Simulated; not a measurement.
# WC: optics and the fine band structure

What do the bands imply for light and for carriers? Levels are solved on a fine mesh after the ground state. Runs: cell and atoms relaxed (PAW); reference run (PAW and LAPW).

Method: DFT LDA, frozen-core PAW and all-electron LAPW, scalar-relativistic unless said.

**1. The structure to begin with**

It takes space group P-6m2 (No. 187, hexagonal). The conventional cell has a = 2.907 Å, b = 2.907 Å, c = 2.837 Å, α = 90.00°, β = 90.00°, γ = 120.00°. W (site symmetry -6m2) has 6 C at 2.20 Å as nearest neighbours. C (site symmetry -6m2) has 6 W at 2.20 Å as nearest neighbours.

Coordinates:

```
CELL_PARAMETERS angstrom
2.90650 0.00000 0.00000
-1.45325 2.51710 0.00000
0.00000 0.00000 2.83660
ATOMIC_POSITIONS crystal
W 0.00000 0.00000 0.00000
C 0.66667 0.33333 0.50000
```

Cartesian axes are those of the input's lattice vectors. The structure goes back to a database entry.

**2. Cell and atoms relaxed, PAW**

File input.yaml:

```yaml
crystal:
  lattice:
    - [2.9065, 0.0, 0.0]
    - [-1.45325, 2.5171028361, 0.0]
    - [0.0, 0.0, 2.8366]
  atoms:
    - { symbol: W, position: [0.0, 0.0, 0.0] }
    - { symbol: C, position: [0.666666666667, 0.333333333333, 0.5] }
kpoints:
  mp_grid: { grid: [14, 14, 12] }
scf:
  occupations: { method: fermi_dirac, width: 0.1 }
hamiltonian:
  xc: lda
  pseudopotentials: { kind: paw }
relax:
  f_tol: 0.002
  max_steps: 80
  cell: {}
output:
  forces: true
  stress: true
```

Command:

```console
$ dft run input.yaml --threads 1 --pin off --max-ram 3072MiB --backend cpu --events-out ev --progress --plain --runs-dir out
```

The log of the run (excerpt; [...] marks lines left out):

```text
[...]
Pseudopotentials: kind: paw
Pseudopotential: W, paw, valence charge 14, recommended cutoff 420 eV (normal), W.paw
Pseudopotential: C, paw, valence charge 4, recommended cutoff 420 eV (normal), C.paw
Functional definition: SPW92
[...]
Crystal: 2 atoms, lattice volume = 20.752 Å³
Basis set: ecut = 420 eV, 405 PW (Γ)
Bands: 13, of which v1, the nominal top of the filled ones, is band 9 counted from 1 (8 counted from 0)
Symmetry: 12 space group operations
Space group: P-6m2 (ITA 187), of the structure as read, at distance tolerance 2.7e-5 Å
k-points: 168 of 2352 (time reversal used)
[...]
SCF iter   1: F=—  HF=-10373.334088 eV  |F-HF|=—  |Δ(HF+E_count)|=         —  Δρ=1.15e-2  dr2=2.45e-2  ethr=1.77e-3  ⟨swp⟩=5.2  Hψ=10710  notcnv=0
[...]
relax step   1: F+E_penalty+E_count = -10373.32978008 eV  Δ(F+E_penalty+E_count) = +0.000e0 eV  max|allowed force component| = 1.712e-16 eV/Å  Δτ_max = 0.0000 Å  P = -9.829 GPa  Ω = 20.752 Å³  (6 SCF iters, dr2 threshold 1.00e-7 eV, accepted)
[...]
relax step   3: F+E_penalty+E_count = -10373.34588714 eV  Δ(F+E_penalty+E_count) = -4.312e-3 eV  max|allowed force component| = 4.163e-17 eV/Å  Δτ_max = 0.0000 Å  P = -0.026 GPa  Ω = 20.268 Å³  energy of the carried Pulay correction = +1.053e-3 eV  (6 SCF iters, dr2 threshold 2.00e-7 eV, accepted)
[...]
relax step   4: F+E_penalty+E_count = -10373.34644426 eV  Δ(F+E_penalty+E_count) = -5.571e-4 eV  max|allowed force component| = 1.573e-16 eV/Å  Δτ_max = 0.0000 Å  P = +0.014 GPa  Ω = 20.258 Å³  energy of the carried Pulay correction = +1.078e-3 eV  (6 SCF iters, dr2 threshold 2.00e-7 eV, accepted)
[...]
SCF iter   6: F=-10373.346444 eV  HF=-10373.346444 eV  |F-HF|=3.64e-12  |Δ(HF+E_count)|=  3.64e-12  Δρ=2.43e-9  dr2=1.18e-15  ethr=1.00e-12  ⟨swp⟩=1.1  Hψ=5049  notcnv=0
[...]
```

**3. More of the same log: cell and atoms relaxed by PAW**

The log, continued (excerpt; [...] marks lines left out):

```text
relax step   5: F+E_penalty+E_count = -10373.34644383 eV  Δ(F+E_penalty+E_count) = +4.249e-7 eV  max|allowed force component| = 2.035e-16 eV/Å  Δτ_max = 0.0000 Å  P = +0.000 GPa  Ω = 20.258 Å³  energy of the carried Pulay correction = +1.077e-3 eV  (6 SCF iters, dr2 threshold 1.26e-8 eV, accepted)
[...]
relax step   7: F+E_penalty+E_count = -10373.34545460 eV  Δ(F+E_penalty+E_count) = -6.471e-6 eV  max|allowed force component| = 1.295e-16 eV/Å  Δτ_max = 0.0000 Å  P = -0.000 GPa  Ω = 20.256 Å³  energy of the carried Pulay correction = +5.995e-6 eV  (7 SCF iters, dr2 threshold 8.17e-9 eV, accepted)
[...]
--- Forces (eV/Å), atoms counted from 1 ---
  atom   1  W     -0.00000000     0.00000000     0.00000000
  atom   2  C      0.00000000     0.00000000    -0.00000000
[...]
--- Stress (GPa, compression-positive) ---
       -0.000627      -0.000000       0.000000
       -0.000000      -0.000627       0.000000
        0.000000       0.000000      -0.000534
  P = ⅓ Tr σ = -0.0006 GPa (-0.006 kbar)
--- Relaxed structure (6 steps of the walk, 6 accepted, 2 SCFs on fresh bases) ---
  F+E_penalty+E_count = -10373.34545138 eV   max|allowed force component| = 1.480e-16 eV/Å   (the final SCF, on the basis selected at the relaxed cell)
  cell:  # Å, volume = 20.2556 Å³
    - [2.8841513923533637, -2.481193877794845e-18, 1.0863916340366084e-33]
    - [-1.4420756961766819, 2.4977483741382724, 3.976469365162857e-34]
    - [1.0602644104964457e-33, 1.0602644104964457e-33, 2.811755391296285]
  atoms:
    - { symbol: W, position: [-3.0814879110195774e-33, 3.700743415416347e-17, 1.1869459682199748e-66] }
    - { symbol: C, position: [0.6666666666666669, 0.3333333333333334, 0.5] }
```

Wall time 26 s (1 thread of Arm Neoverse V2, shared host); peak memory 0.37 GiB.

Relaxation path:

```tsv
step	energy from step 1 (eV/cell)	largest force component (eV/Å)	pressure (GPa)	volume (Å³)
1	0.0000	0.0000	-9.83	20.75
2	-0.0118	0.0000	5.88	19.98
3	-0.0161	0.0000	-0.03	20.27
4	-0.0167	0.0000	0.01	20.26
5	-0.0167	0.0000	0.00	20.26
6	-0.0157	0.0000	-0.06	20.26
7	-0.0157	0.0000	0.00	20.26
8	-0.0157	0.0000	0.00	20.26
```

Step 1 is the start. Steps 6, 8 repeat the geometry before on a plane-wave basis chosen anew for that cell, so the energy can jump there without any move; the table keeps such jumps.

| input's cell | before | after | change |
| --- | --- | --- | --- |
| a (Å) | 2.906 | 2.884 | -0.8 % |
| b (Å) | 2.907 | 2.884 | -0.8 % |
| c (Å) | 2.837 | 2.812 | -0.9 % |
| volume (Å³/atom) | 10.38 | 10.13 | -2.4 % |

**4. Reference run, fine mesh, PAW**

File input.yaml:

```yaml
crystal:
  lattice:
    - [2.88415139235, 0.0, 0.0]
    - [-1.44207569618, 2.49774837414, 0.0]
    - [0.0, 0.0, 2.8117553913]
  atoms:
    - { symbol: W, position: [0.0, 0.0, 0.0] }
    - { symbol: C, position: [0.666666666667, 0.333333333333, 0.5] }
kpoints:
  mp_grid: { grid: [14, 14, 12] }
scf:
  occupations: { method: fermi_dirac, width: 0.1 }
hamiltonian:
  xc: lda
  pseudopotentials: { kind: paw }
output:
  forces: true
  stress: true
  eigenvalues: true
  eigenstates:
    nscf_kmesh: { grid: [20, 20, 20] }
    de_dk: true
    e_range: [-14, 14]
  optics:
    e_range: [0, 30]
    de: 0.2
    sigma: 0.15
    bands: { spectra_wanted_up_to: 30 }
    nscf_kmesh: { grid: [20, 20, 20] }
    drude_damping: 0.03
checkpoint:
  write: ck
  write_wavefunctions: false
```

Command:

```console
$ dft run input.yaml --threads 1 --pin off --max-ram 3072MiB --backend cpu --events-out ev --progress --plain --runs-dir out
```

The log of the run:

```text
Engine: dft
[... 4 set-up lines as earlier in the session ...]
  exchange = slater_x
  correlation = pw_c
Crystal: 2 atoms, lattice volume = 20.256 Å³
Basis set: ecut = 420 eV, 405 PW (Γ)
Bands: 13, of which v1, the nominal top of the filled ones, is band 9 counted from 1 (8 counted from 0)
[... 2 set-up lines as earlier in the session ...]
k-points: 168 of 2352 (time reversal used)
Non-local potential: W, projectors of the file, l = 0: 3, l = 1: 2, l = 2: 2, l = 3: 1
Non-local potential: C, projectors of the file, l = 0: 2, l = 1: 2, l = 2: 1
PAW form: soft (Blöchl's): semilocal exchange-correlation on the pseudo side does not see the compensation charge
PAW frozen core: W, regenerated for the run's functional, and the local potential with it (the file was generated under x = pbe(κ = 0.804, μ = 0.2195149727645171), c = pbe(β = 0.06672455060314922))
PAW frozen core: C, regenerated for the run's functional, and the local potential with it (the file was generated under x = pbe(κ = 0.804, μ = 0.2195149727645171), c = pbe(β = 0.06672455060314922))
PAW one-centre angular grid: W, 590 points (default); XC on 64 Gauss nodes
PAW one-centre angular grid: C, 110 points (default); XC on 64 Gauss nodes
Initial density: superposition of atomic densities (neutral atoms: chi_scale 0, normalization atom), corrected by the library's trained network
Initial wavefunctions: pseudopotential atomic-orbital guess
Functional: x = slater, c = lda
SCF iter   1: F=—  HF=-10373.350188 eV  |F-HF|=—  |Δ(HF+E_count)|=         —  Δρ=1.19e-2  dr2=2.52e-2  ethr=1.77e-3  ⟨swp⟩=5.2  Hψ=10687  notcnv=0
preconditioner: auto → none  [metal: Δε(μ)=0.032 eV  Ē_g=10.228 eV  σ=0.100 eV  W_gap=0.08  n_scr=8 (ndim 8)  ℏωp=26.1 eV  f_vac=0.000  D(μ)=0.32/eV (n_scr^D=0)  sad-step TF]
SCF iter   2: F=—  HF=-10373.348278 eV  |F-HF|=—  |Δ(HF+E_count)|=   1.91e-3  Δρ=7.91e-3  dr2=1.33e-2  ethr=1.40e-4  ⟨swp⟩=1.0  Hψ=3528  notcnv=0
SCF iter   3: F=—  HF=-10373.345483 eV  |F-HF|=—  |Δ(HF+E_count)|=   2.80e-3  Δρ=1.07e-3  dr2=9.62e-5  ethr=7.42e-5  ⟨swp⟩=2.6  Hψ=2992  notcnv=0
SCF iter   4: F=—  HF=-10373.345455 eV  |F-HF|=—  |Δ(HF+E_count)|=   2.79e-5  Δρ=2.34e-4  dr2=4.93e-6  ethr=5.35e-7  ⟨swp⟩=2.1  Hψ=3411  notcnv=0
SCF iter   5: F=—  HF=-10373.345452 eV  |F-HF|=—  |Δ(HF+E_count)|=   2.96e-6  Δρ=8.13e-5  dr2=8.71e-7  ethr=2.74e-8  ⟨swp⟩=2.2  Hψ=2812  notcnv=0
SCF iter   6: F=—  HF=-10373.345451 eV  |F-HF|=—  |Δ(HF+E_count)|=   4.07e-7  Δρ=2.18e-5  dr2=8.56e-8  ethr=4.84e-9  ⟨swp⟩=2.2  Hψ=3174  notcnv=0
SCF iter   7: F=—  HF=-10373.345451 eV  |F-HF|=—  |Δ(HF+E_count)|=   2.95e-8  Δρ=3.67e-6  dr2=2.56e-9  ethr=4.76e-10  ⟨swp⟩=2.7  Hψ=3600  notcnv=0
SCF iter   8: F=—  HF=-10373.345451 eV  |F-HF|=—  |Δ(HF+E_count)|=  8.77e-10  Δρ=3.08e-7  dr2=1.87e-11  ethr=1.42e-11  ⟨swp⟩=2.1  Hψ=3164  notcnv=0
SCF iter   9: F=-10373.345451 eV  HF=-10373.345451 eV  |F-HF|=3.64e-12  |Δ(HF+E_count)|=  1.82e-12  Δρ=3.81e-8  dr2=1.09e-13  ethr=1.00e-12  ⟨swp⟩=6.0  Hψ=9294  notcnv=0
SCF 1 converged in 9 iterations: F = -10373.345451 eV  dr2 = 1.09e-13
NSCF: frozen V_eff on 484 k-points
Optics k sum: 0 of 484 k-points
[...]
NSCF: frozen V_eff on 484 k-points
output.optics: what the bands over the 34 summed would add to eps1, eps2 and the energy-loss function is held between a lower and an upper bound (5 Lanczos steps). eps1, eps2 and their loss function (loss_summed_bands) are given on every row as the summed bands alone make them. Along an axis, on a row where the two bounds hold the loss function to about 1 % of the greater of itself and 0.5 % of |1/eps|, its cell (loss_completed) is given, with the completed eps1 and eps2 that it is formed of (a cell that is left empty reads nan in the table and null in the record). The two bounds hold it so along every axis on all 150 rows up to 30.000 eV. The run works to bound the rows up to 30.000 eV and no higher ones: a peak of the loss function over that energy may be left empty with no warning. To have the run work for it, set output.optics.bands.spectra_wanted_up_to to a higher energy. perfect_screening_sum, loss_f_sum_n_eff and, beside carriers, perfect_screening_limit are those of loss_summed_bands: over the bounded function the two sums would run over rows that are not all bounded, and lack what the bands left out lay past the top of the energy grid. Bounded is said of the bands left out alone, which are those that the basis at basis.ecutwfc holds: it says nothing of that cutoff, of the k-point mesh, of what the sum inside its cells errs by (eps2_relative_error), of the factors of all_electron_strengths, nor of how far the SCF is converged. The bands left out are taken at the k-points, and what their mean over the points' cells stands off that by is in neither bound: the run's estimate of it, which the test of a row counts in, is 0.03 % of |eps| at the most among the values given; where the mean stood off by over 0.5 % the points' spread read 0.1 to 3 times that
SCF converged after 9 iterations
Free energy (F): -10373.345451 eV
Harris-Foulkes:  -10373.345451 eV  (|F-HF|=3.64e-12)
Internal energy: -10373.335162 eV  (E = F + TS)
E sigma→0 (E₀):  -10373.340307 eV
Entropy (-TS):   -0.010290 eV (-5.145 meV/atom)
Fermi energy:    20.833960 eV
--- Per-component energies (eV) ---
  E_band       = -53.978513
  E_kinetic    = 544.489421
  E_local      = -655.152085  (includes V_loc(G=0)·N_el)
  E_nonlocal   = 32.472802
  E_hartree    = 231.341379
  E_xc         = -315.070317
  E_vxc        = -301.207640  (∫ρ·V_xc dr)
  E_paw        = -8400.965103  (= ΣΔE_a)
  E_vpaw       = -137.263719  (= ΣTr[D̂ρ^β])
  E_aug_tail   = -0.000052  (compensation charges beyond the density's cutoff)
  E_ewald      = -1810.797192
  E_core_change = 0.345985  (= ΣΔE_core)
  E_smearing   = -0.010290  (= −TS)
  E_closure    = 0.000000  (closes the sum)
  Σ components = -10373.345451   (vs F -10373.345451, Δ=0.00e0)
--- Forces (eV/Å), atoms counted from 1 ---
  atom   1  W      0.00000000     0.00000000     0.00000000
  atom   2  C      0.00000000     0.00000000    -0.00000000
  max |Σ_I F_I| component: 4.44e-16 eV/Å
--- Stress (GPa, compression-positive) ---
       -0.000626      -0.000000       0.000000
       -0.000000      -0.000626      -0.000000
        0.000000      -0.000000      -0.000536
  P = ⅓ Tr σ = -0.0006 GPa (-0.006 kbar)
--- Band table (eV; the first three rows and the last of 168) ---
  k-point 0: bands = ["-53.0260", "-17.0326", "-16.9198", "-16.9198", "6.3401", "16.3732", "17.3765", "17.3765", "20.9506", "24.1237", "24.1237", "26.5540", "26.5540"]
  k-point 1: bands = ["-53.0229", "-17.0906", "-16.9148", "-16.9148", "6.5171", "16.3032", "17.4557", "17.4557", "20.9264", "23.5269", "23.5269", "26.9002", "26.9002"]
  k-point 2: bands = ["-53.0144", "-17.2463", "-16.9012", "-16.9012", "7.0253", "15.9539", "17.6824", "17.6824", "21.0976", "22.4447", "22.4447", "27.1702", "27.1702"]
  k-point 167: bands = ["-52.9073", "-17.6386", "-17.4981", "-17.3583", "9.8826", "13.4872", "15.3195", "19.2329", "20.1616", "25.4259", "27.4918", "28.4189", "30.2751"]
--- Fermi surface from the table of eigenstates, both spin states counted (twice the sheets' area in a run without spin) ---
  How far the three rows differ hints at the mesh's error and does not bound it.
  reading                E - E_F (eV)   area (Å⁻²)  resistivity times mean free path along x, y, z (Ω·m²), under one mean free path over the surface
  by tetrahedra               -0.0293       12.339  2.3456e-15  2.3456e-15  2.7917e-15
  by the states' slopes        0.0039       13.301  2.1141e-15  2.1141e-15  2.7837e-15
  on every second point       -0.0879        9.566  2.9448e-15  2.9448e-15  3.8522e-15
```

Wall time 7.5 min (1 thread of Arm Neoverse V2, shared host); peak memory 1.3 GiB.


```tsv
E (eV)	Re εxx	Im εxx	Re εzz	Im εzz	n	R	loss
1.0	11.51	6.93	18.44	5.95	3.53	0.343	0.038
2.2	19.05	11.48	24.30	14.66	4.54	0.438	0.023
3.4	11.55	20.32	5.90	26.26	4.18	0.489	0.037
4.6	2.90	18.47	6.62	15.10	3.29	0.500	0.053
5.8	1.64	10.81	4.30	15.52	2.51	0.408	0.090
7.0	3.98	14.14	3.29	12.34	3.06	0.439	0.066
8.2	-0.23	14.04	-9.82	11.29	2.63	0.482	0.071
9.4	-4.65	7.74	-4.16	4.45	1.48	0.544	0.095
10.6	-3.47	5.78	-1.50	3.46	1.28	0.503	0.127
11.8	-3.49	5.27	-0.07	4.73	1.19	0.509	0.132
13.0	-2.72	2.06	-1.82	6.12	0.59	0.579	0.177
14.2	-0.97	2.02	-2.02	3.35	0.80	0.341	0.403
15.4	-0.57	2.96	-3.11	3.45	1.11	0.289	0.326
16.6	-1.89	2.11	-2.12	1.23	0.69	0.471	0.264
17.8	-1.34	2.25	-1.18	1.57	0.80	0.387	0.328
19.0	-1.32	1.09	-1.46	1.19	0.44	0.508	0.372
20.2	-0.63	1.29	-0.52	1.13	0.63	0.316	0.625
21.4	-0.59	0.82	-0.82	1.13	0.46	0.375	0.800
22.6	-0.35	0.75	-0.49	0.91	0.49	0.302	1.100
23.8	-0.24	0.60	-0.70	0.42	0.45	0.291	1.435
25.0	-0.02	0.72	-0.31	0.59	0.59	0.186	1.396
26.2	-0.08	0.53	-0.24	0.21	0.48	0.232	1.831
27.4	0.18	0.53	0.11	0.29	0.61	0.125	1.689
28.6	0.06	0.54	0.19	0.28	0.55	0.170	1.835
29.8	0.18	0.31	0.29	0.28	0.52	0.132	2.386
```

Sheets of the Fermi surface:

```tsv
spin	band	filled share of the zone	states (1/eV/cell)	mean speed (10⁶ m/s)	area (1/Å²)
both	9	0.976	0.185	0.58	4.36
both	10	0.024	0.117	0.47	2.22
```

(Continued in part 2 of 2.)
